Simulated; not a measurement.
# SiGeCl (sextet): one geometry, many settings

What do other methods and options give for SiGeCl (sextet) at this geometry, and how long do they take?

Program: an electronic-structure code, Gaussian basis. Level of theory: the settings change from run to run. These are calculated values, not measurements.

31 further runs of the same task are left out: 15 that didn't finish, 16 set aside as unsound or not needed.

### Step 1. What is computed

The geometry is a PBE0/def2-TZVP stationary point (not a proven minimum) of the parent state, kept for this charge and spin. No spin-orbit coupling is included. The filled d shell of Ge may be among the frozen orbitals whatever the setting's name suggests; the logs give the count.

3 atoms, charge 0, spin multiplicity 6.

Atoms are counted from 1 here; the program's logs count them from 0.

Bond lengths: Cl1–Si2 2.079 Å, Si2–Ge3 2.394 Å. Angles: Cl1–Si2–Ge3 111.9°.

### Step 2. CCSD(T) on ROHF/cc-pVDZ

Contents of in.yaml:

```yaml
crystal:
  periodic: [false, false, false]
  atoms:
    - {symbol: Cl, position_ang: [0.000000, -0.422560, 2.298070]}
    - {symbol: Si, position_ang: [0.000000, 0.938299, 0.726778]}
    - {symbol: Ge, position_ang: [0.000000, -0.156547, -1.402607]}
basis:
  gaussian: {orbitals: cc-pVDZ}
magnetization: {spin_polarized: false, initial_magnetization: 5}
correlation: {method: ccsd_t, electrons: outside_noble_gas}
scf: {omitted_lower_state_checks: [cluster_reference]}
```

Command:

```bash
$ dft run in.yaml --threads 1 --pin off --events-out ev --progress --plain --max-ram 2393MiB
```

Log (excerpt; [...] marks lines left out):

```text
Functional definition: HF
  name "HF"
  cite "Fock, Z. Phys. 61, 126 (1930) doi:10.1007/BF01340294"
  parent pbe
[...]
708 factors; integrals over basis functions are off by at most 8.7e-4 eV
[...]
mean field -76835.80963293 eV, -2823.6639228277 hartree, gradient 2.9e-6 eV, S^2 8.750000; 0 other end points of the search recorded, 0 dependent functions left out
24 core orbitals not correlated: weight in the atoms' cores, before any rotation towards them, 1.000 or more for the frozen orbitals, at most 0.000 for the correlated occupied ones
reference -76835.80963293 eV, -2823.6639228277 hartree; 10, 5 occupied and 29, 34 virtual orbitals, 708 factors
second order -6.13750711 eV of doubles, -0.04570051 eV of singles
cycle   1  -6.76925870 eV  change   -5.9e-1 eV  update   7.7e-2
[...]
cycle  11  -7.05783756 eV  change   -5.5e-6 eV  update   1.7e-5
perturbative correction -0.20893390 eV, -0.0076781792 hartree
Total energy: -76843.07640439 eV, -2823.9309717532 hartree
Checks for a lower state left out: cluster_reference
```

It took 2 s on 1 thread of Arm Neoverse V2, shared host.

From the report: correlation -7.2668 eV; T1 0.027; largest double amplitude 0.03.

### Step 3. NEVPT2(9,7)/cc-pVDZ

Contents of in.yaml:

```yaml
crystal:
  periodic: [false, false, false]
  atoms:
    - {symbol: Cl, position_ang: [0.000000, -0.422560, 2.298070]}
    - {symbol: Si, position_ang: [0.000000, 0.938299, 0.726778]}
    - {symbol: Ge, position_ang: [0.000000, -0.156547, -1.402607]}
basis:
  gaussian: {orbitals: cc-pVDZ, point_charges: [{charge: -0.50, position_ang: [4.929, 0.400, 0.135]}]}
magnetization: {spin_polarized: false, initial_magnetization: 5}
correlation: {method: sc_nevpt2, electrons: outside_noble_gas, active_space: {window: {electrons: 9, orbitals: 7}, states: [{multiplicity: 6, weights: [1, 1, 1]}], root: 2}}
scf: {lower_state_search: off}
```

Same command.

Log (excerpt; [...] marks lines left out):

```text
Functional definition: HF
  name "HF"
  cite "Fock, Z. Phys. 61, 126 (1930) doi:10.1007/BF01340294"
  parent pbe
[...]
1238 factors; integrals over basis functions are off by at most 1.3e-7 eV
[...]
mean field -76835.82136790 eV, -2823.6643540799 hartree, gradient 3.2e-6 eV, S^2 8.750000; 0 other end points of the search recorded, 0 dependent functions left out
reference -76835.82136790 eV, -2823.6643540799 hartree; 34, 29 occupied and 29, 34 virtual orbitals, 1238 factors
state -76834.74696229 eV, -2823.6248704020 hartree
state -76832.33725087 eV, -2823.5363151409 hartree
state -76832.29623469 eV, -2823.5348078239 hartree
state -76834.74696229 eV, -2823.6248704020 hartree; corrected -76841.86711080 eV, -2823.8865310337 hartree
state -76832.33725087 eV, -2823.5363151409 hartree; corrected -76838.89535239 eV, -2823.7773209263 hartree
state -76832.29623469 eV, -2823.5348078239 hartree; corrected -76838.88392971 eV, -2823.7769011506 hartree
Total energy: -76838.88392971 eV, -2823.7769011506 hartree
Checks for a lower state left out: stability, starts, cluster_reference, orbital_swaps, neighbouring_geometries, increment
```

It took 4.8 s on 1 thread of Arm Neoverse V2, shared host.

From the report: 21 determinants; active occupations (of the averaged states) 1.67, 1.66, 1.66, 1.00, 1.00, 1.00, 1.00.

### Step 4. HF/cc-pVDZ

Contents of in.yaml:

```yaml
crystal:
  periodic: [false, false, false]
  atoms:
    - {symbol: Cl, position_ang: [0.000000, -0.422560, 2.298070]}
    - {symbol: Si, position_ang: [0.000000, 0.938299, 0.726778]}
    - {symbol: Ge, position_ang: [0.000000, -0.156547, -1.402607]}
basis:
  gaussian: {orbitals: cc-pVDZ}
magnetization: {spin_polarized: false, initial_magnetization: 5}
hamiltonian: {xc: hf}
output: {orbitals: {seedname: orbitals}}
```

Launched as before.

Log:

```text
Functional definition: HF
  name "HF"
  cite "Fock, Z. Phys. 61, 126 (1930) doi:10.1007/BF01340294"
  parent pbe
  exchange = exact_x
  correlation = 0
708 factors; integrals over basis functions are off by at most 8.7e-4 eV
mean field evaluation 1: about -76834.0682 eV, gradient 1.0e1 eV
mean field evaluation 2: about -76834.2087 eV, gradient 1.0e1 eV
mean field evaluation 4: about -76835.6733 eV, gradient 2.4e0 eV
mean field evaluation 8: about -76835.7996 eV, gradient 4.3e-1 eV
mean field evaluation 16: about -76835.8096 eV, gradient 7.6e-5 eV
mean field -76835.80963293 eV, -2823.6639228277 hartree, gradient 7.6e-5 eV, S^2 8.750000; 0 other end points of the search recorded, 0 dependent functions left out
reference -76835.80963293 eV, -2823.6639228277 hartree; 34, 29 occupied and 29, 34 virtual orbitals, 708 factors
Total energy: -76835.80963293 eV, -2823.6639228277 hartree
```

Run time: 1.1 s. Hardware: 1 thread of Arm Neoverse V2, shared host.

### Step 5. NEVPT4(SD)(5,6)/STO-3G

Changes to in.yaml since step 4:

```diff
@@ -7,5 +7,4 @@
 basis:
-  gaussian: {orbitals: cc-pVDZ}
+  gaussian: {orbitals: STO-3G}
 magnetization: {spin_polarized: false, initial_magnetization: 5}
-hamiltonian: {xc: hf}
-output: {orbitals: {seedname: orbitals}}
+correlation: {method: fic_nevpt4_sd, electrons: outside_noble_gas, active_space: {window: {electrons: 5, orbitals: 6}}}
```

Same command.

Log:

```text
Functional definition: HF
  name "HF"
  cite "Fock, Z. Phys. 61, 126 (1930) doi:10.1007/BF01340294"
  parent pbe
  exchange = exact_x
  correlation = 0
362 factors; integrals over basis functions are off by at most 1.3e-5 eV
mean field evaluation 1: about -75967.0883 eV, gradient 9.7e0 eV
mean field evaluation 2: about -75967.1140 eV, gradient 9.7e0 eV
mean field evaluation 4: about -75968.4290 eV, gradient 1.3e0 eV
mean field evaluation 8: about -75968.4722 eV, gradient 5.4e-3 eV
mean field -75968.47218709 eV, -2791.7898595958 hartree, gradient 4.5e-6 eV, S^2 8.750000; 0 other end points of the search recorded, 0 dependent functions left out
reference -75968.47218709 eV, -2791.7898595958 hartree; 34, 29 occupied and 2, 7 virtual orbitals, 362 factors
state -75968.47218709 eV, -2791.7898595958 hartree
state -75968.47218709 eV, -2791.7898595958 hartree; corrected -75969.29472568 eV, -2791.8200873313 hartree
WARN: 1 active orbitals are nearly empty or full. The corrections depend on them more than the energy does, and are more stable in an active space without them
Total energy: -75969.29472568 eV, -2791.8200873313 hartree
```

Run time: 1.1 s. Hardware: 1 thread of Arm Neoverse V2, shared host.

From the report: 4 determinants; active occupations 1.00, 1.00, 1.00, 1.00, 1.00, 0.00. The report marks this result as in doubt.

### Step 6. CCSD(T) on UHF/def2-SVP

Contents of in.yaml:

```yaml
crystal:
  periodic: [false, false, false]
  atoms:
    - {symbol: Cl, position_ang: [0.000000, -0.422560, 2.298070]}
    - {symbol: Si, position_ang: [0.000000, 0.938299, 0.726778]}
    - {symbol: Ge, position_ang: [0.000000, -0.156547, -1.402607]}
basis:
  gaussian: {orbitals: def2-SVP}
magnetization: {spin_polarized: true, initial_magnetization: 5}
correlation: {method: ccsd_t, electrons: outside_noble_gas, diis_vectors: 4}
scf: {lower_state_search: off}
output: {forces: true}
```

The command is unchanged.

Log (excerpt; [...] marks lines left out):

```text
Functional definition: HF
  name "HF"
  cite "Fock, Z. Phys. 61, 126 (1930) doi:10.1007/BF01340294"
  parent pbe
[...]
640 factors; integrals over basis functions are off by at most 1.1e-3 eV
[...]
mean field -76822.94237330 eV, -2823.1910597583 hartree, gradient 2.7e-6 eV, S^2 8.758153; 0 other end points of the search recorded, 0 dependent functions left out
24 core orbitals not correlated: weight in the atoms' cores, before any rotation towards them, 1.000 or more for the frozen orbitals, at most 0.000 for the correlated occupied ones
reference -76822.94237330 eV, -2823.1910597583 hartree; 10, 5 occupied and 34, 39 virtual orbitals, 640 factors
second order -6.05867163 eV of doubles, -0.00000000 eV of singles
cycle   1  -6.64869328 eV  change   -5.9e-1 eV  update   7.5e-2
[...]
cycle  16  -6.93808499 eV  change    6.7e-8 eV  update   7.0e-7
perturbative correction -0.20857570 eV, -0.0076650156 hartree
[...]
Total energy: -76830.08903400 eV, -2823.4536946946 hartree
Atom 0 at     0.000000    -0.422560     2.298070 Å, force    -0.000000    -0.002414     0.157036 eV/Å
Atom 1 at     0.000000     0.938299     0.726778 Å, force     0.000000     0.130959     0.284702 eV/Å
Atom 2 at     0.000000    -0.156547    -1.402607 Å, force     0.000000    -0.128545    -0.441738 eV/Å
Dipole moment:    -0.000000     0.166038    -0.050608 e Å
Checks for a lower state left out: starts, cluster_reference, orbital_swaps, neighbouring_geometries, increment
```

Run time: 8 s. Hardware: 1 thread of Arm Neoverse V2, shared host.

From the report: ⟨S²⟩ of the determinant 8.758 (pure sextet: 8.75); correlation -7.1467 eV; T1 0.024; largest double amplitude 0.04.

### Step 7. CCSD on UHF/6-31G*

Contents of in.yaml:

```yaml
crystal:
  periodic: [false, false, false]
  atoms:
    - {symbol: Cl, position_ang: [0.000000, -0.422560, 2.298070]}
    - {symbol: Si, position_ang: [0.000000, 0.938299, 0.726778]}
    - {symbol: Ge, position_ang: [0.000000, -0.156547, -1.402607]}
basis:
  gaussian: {orbitals: "6-31G*"}
magnetization: {spin_polarized: true, initial_magnetization: 5}
correlation: {method: ccsd, electrons: outside_noble_gas}
accuracy: high
```

The command is unchanged.

Log (excerpt; [...] marks lines left out):

```text
Functional definition: HF
  name "HF"
  cite "Fock, Z. Phys. 61, 126 (1930) doi:10.1007/BF01340294"
  parent pbe
[...]
1282 factors; integrals over basis functions are off by at most 4.3e-9 eV
[...]
mean field -76827.97014435 eV, -2823.3758269363 hartree, gradient 2.7e-8 eV, S^2 8.758565; 2 other end points of the search recorded, 0 dependent functions left out
determinant -76827.97014435 eV, -2823.3758269363 hartree, with singles and doubles -76834.64601779 eV, -2823.6211607602 hartree
determinant -76824.86876211 eV, -2823.2618532411 hartree, with singles and doubles -76831.93623782 eV, -2823.5215781829 hartree
determinant -76824.84366799 eV, -2823.2609310495 hartree, with singles and doubles -76831.94286086 eV, -2823.5218215754 hartree
24 core orbitals not correlated: weight in the atoms' cores, before any rotation towards them, 1.000 or more for the frozen orbitals, at most 0.000 for the correlated occupied ones
reference -76827.97014435 eV, -2823.3758269363 hartree; 10, 5 occupied and 39, 44 virtual orbitals, 1282 factors
second order -5.79495151 eV of doubles, -0.00000000 eV of singles
cycle   1  -6.67638098 eV  change   -5.1e-4 eV  update   1.5e-3
[...]
cycle  20  -6.67725364 eV  change  -3.9e-10 eV  update   1.3e-9
Total energy: -76834.64739799 eV, -2823.6212114815 hartree
```

Wall time 14 s (1 thread of Arm Neoverse V2, shared host); peak memory 0.27 GiB.

From the report: ⟨S²⟩ of the determinant 8.759 (pure sextet: 8.75); correlation -6.6773 eV; T1 0.024; largest double amplitude 0.03.

### Step 8. CCSD on ROHF/cc-pVDZ

Contents of in.yaml:

```yaml
crystal:
  periodic: [false, false, false]
  atoms:
    - {symbol: Cl, position_ang: [0.000000, -0.422560, 2.298070]}
    - {symbol: Si, position_ang: [0.000000, 0.938299, 0.726778]}
    - {symbol: Ge, position_ang: [0.000000, -0.156547, -1.402607]}
basis:
  gaussian: {orbitals: cc-pVDZ}
magnetization: {spin_polarized: false, initial_magnetization: 5}
correlation: {method: ccsd, electrons: valence, diis_vectors: 1}
output: {forces: true}
```

Same command.

Log (excerpt; [...] marks lines left out):

```text
Functional definition: HF
  name "HF"
  cite "Fock, Z. Phys. 61, 126 (1930) doi:10.1007/BF01340294"
  parent pbe
[...]
708 factors; integrals over basis functions are off by at most 8.7e-4 eV
[...]
mean field -76835.80963293 eV, -2823.6639228277 hartree, gradient 2.9e-6 eV, S^2 8.750000; 1 other end points of the search recorded, 0 dependent functions left out
determinant -76835.80963293 eV, -2823.6639228277 hartree, with singles and doubles -76843.33005591 eV, -2823.9402932748 hartree
determinant -76832.56321845 eV, -2823.5446192963 hartree, with singles and doubles -76840.62542784 eV, -2823.8409000267 hartree
19 core orbitals not correlated: weight in the atoms' cores, before any rotation towards them, 1.000 or more for the frozen orbitals, at most 0.000 for the correlated occupied ones
reference -76835.80963293 eV, -2823.6639228277 hartree; 15, 10 occupied and 29, 34 virtual orbitals, 708 factors
second order -6.59132294 eV of doubles, -0.06497998 eV of singles
cycle   1  -7.52060024 eV  change   -1.8e-4 eV  update   1.6e-3
[...]
cycle  17  -7.52152576 eV  change   -1.5e-6 eV  update   1.6e-6
[...]
Total energy: -76843.33115869 eV, -2823.9403338011 hartree
Atom 0 at     0.000000    -0.422560     2.298070 Å, force    -0.000000    -0.184879     0.383813 eV/Å
Atom 1 at     0.000000     0.938299     0.726778 Å, force     0.000000     0.311435     0.074061 eV/Å
Atom 2 at     0.000000    -0.156547    -1.402607 Å, force    -0.000000    -0.126556    -0.457874 eV/Å
Dipole moment:     0.000000     0.176006    -0.085030 e Å
```

It took 16 s on 1 thread of Arm Neoverse V2, shared host.

From the report: correlation -7.5215 eV; T1 0.021; largest double amplitude 0.03.

### Step 9. HF/def2-SVP

Contents of in.yaml:

```yaml
crystal:
  periodic: [false, false, false]
  atoms:
    - {symbol: Cl, position_ang: [0.000000, -0.422560, 2.298070]}
    - {symbol: Si, position_ang: [0.000000, 0.938299, 0.726778]}
    - {symbol: Ge, position_ang: [0.000000, -0.156547, -1.402607]}
basis:
  gaussian: {orbitals: def2-SVP}
magnetization: {spin_polarized: true, initial_magnetization: 5}
hamiltonian: {xc: hf}
output: {orbitals: {seedname: orbitals}}
```

Same command.

Log:

```text
Functional definition: HF
  name "HF"
  cite "Fock, Z. Phys. 61, 126 (1930) doi:10.1007/BF01340294"
  parent pbe
  exchange = exact_x
  correlation = 0
640 factors; integrals over basis functions are off by at most 1.1e-3 eV
mean field evaluation 1: about -76820.8720 eV, gradient 9.1e0 eV
mean field evaluation 2: about -76820.9169 eV, gradient 9.1e0 eV
mean field evaluation 4: about -76822.6585 eV, gradient 2.6e0 eV
mean field evaluation 8: about -76822.9312 eV, gradient 4.6e-1 eV
mean field -76822.94237330 eV, -2823.1910597583 hartree, gradient 3.7e-5 eV, S^2 8.758153; 0 other end points of the search recorded, 0 dependent functions left out
reference -76822.94237330 eV, -2823.1910597583 hartree; 34, 29 occupied and 34, 39 virtual orbitals, 640 factors
Total energy: -76822.94237330 eV, -2823.1910597583 hartree
```

Run time: 1.1 s. Hardware: 1 thread of Arm Neoverse V2, shared host.

From the report: ⟨S²⟩ of the determinant 8.758 (pure sextet: 8.75).

### Step 10. BCCD on UHF/cc-pVDZ

Changes to in.yaml since step 9:

```diff
@@ -7,5 +7,5 @@
 basis:
-  gaussian: {orbitals: def2-SVP}
+  gaussian: {orbitals: cc-pVDZ, point_charges: [{charge: 1.00, position_ang: [3.645, 0.917, 0.237]}]}
 magnetization: {spin_polarized: true, initial_magnetization: 5}
-hamiltonian: {xc: hf}
-output: {orbitals: {seedname: orbitals}}
+correlation: {method: bccd, electrons: outside_noble_gas}
+scf: {lower_state_search: light}
```

Launched as before.

Log (excerpt; [...] marks lines left out):

```text
Functional definition: HF
  name "HF"
  cite "Fock, Z. Phys. 61, 126 (1930) doi:10.1007/BF01340294"
  parent pbe
[...]
708 factors; integrals over basis functions are off by at most 8.4e-4 eV
[...]
mean field -76836.07838013 eV, -2823.6737991054 hartree, gradient 4.0e-6 eV, S^2 8.758507; 0 other end points of the search recorded, 0 dependent functions left out
24 core orbitals not correlated: weight in the atoms' cores, before any rotation towards them, 1.000 or more for the frozen orbitals, at most 0.000 for the correlated occupied ones
reference -76836.07838013 eV, -2823.6737991054 hartree; 10, 5 occupied and 29, 34 virtual orbitals, 708 factors
second order -6.13764037 eV of doubles, -0.00000000 eV of singles
cycle   1  -6.74307005 eV  change   -6.1e-1 eV  update   7.9e-2
[...]
cycle  13  -7.00290777 eV  change   -8.5e-6 eV  update   1.3e-5
Total energy: -76843.08128790 eV, -2823.9311512190 hartree
```

Run time: 6 s. Hardware: 1 thread of Arm Neoverse V2, shared host.

From the report: ⟨S²⟩ of the determinant 8.759 (pure sextet: 8.75); correlation -7.0029 eV; largest double amplitude 0.03.

### Step 11. All runs side by side

 † marks a result that the program doubts.

| level | correlated | functions | energy (eV) | time |
| --- | --- | --- | --- | --- |
| CCSD(T) on ROHF/cc-pVDZ | outside noble gas | 63 | -76843.0764 | 2 s |
| NEVPT2(9,7)/cc-pVDZ (excited root 2 of an average, beside a point charge) | outside noble gas | 63 | -76838.8839 | 4.8 s |
| HF/cc-pVDZ |  | 63 | -76835.8096 | 1.1 s |
| NEVPT4(SD)(5,6)/STO-3G † | outside noble gas | 36 | -75969.2947 | 1.1 s |
| CCSD(T) on UHF/def2-SVP | outside noble gas | 68 | -76830.0890 | 8 s |
| CCSD on UHF/6-31G* | outside noble gas | 73 | -76834.6474 | 14 s |
| CCSD on ROHF/cc-pVDZ | valence | 63 | -76843.3312 | 16 s |
| HF/def2-SVP |  | 68 | -76822.9424 | 1.1 s |
| BCCD on UHF/cc-pVDZ (beside a point charge) | outside noble gas | 63 | -76843.0813 | 6 s |

### Step 12. What came out

| quantity | value |
| --- | --- |
| runs | 9 |
| quickest | HF/def2-SVP, 1.1 s |
| slowest | CCSD on ROHF/cc-pVDZ, 16 s |

Total energies in different bases, with other cores or another treatment of relativity can't be set against each other. CCSD on ROHF/cc-pVDZ took 15 times as long as HF/def2-SVP; the jobs differ in more than the method.
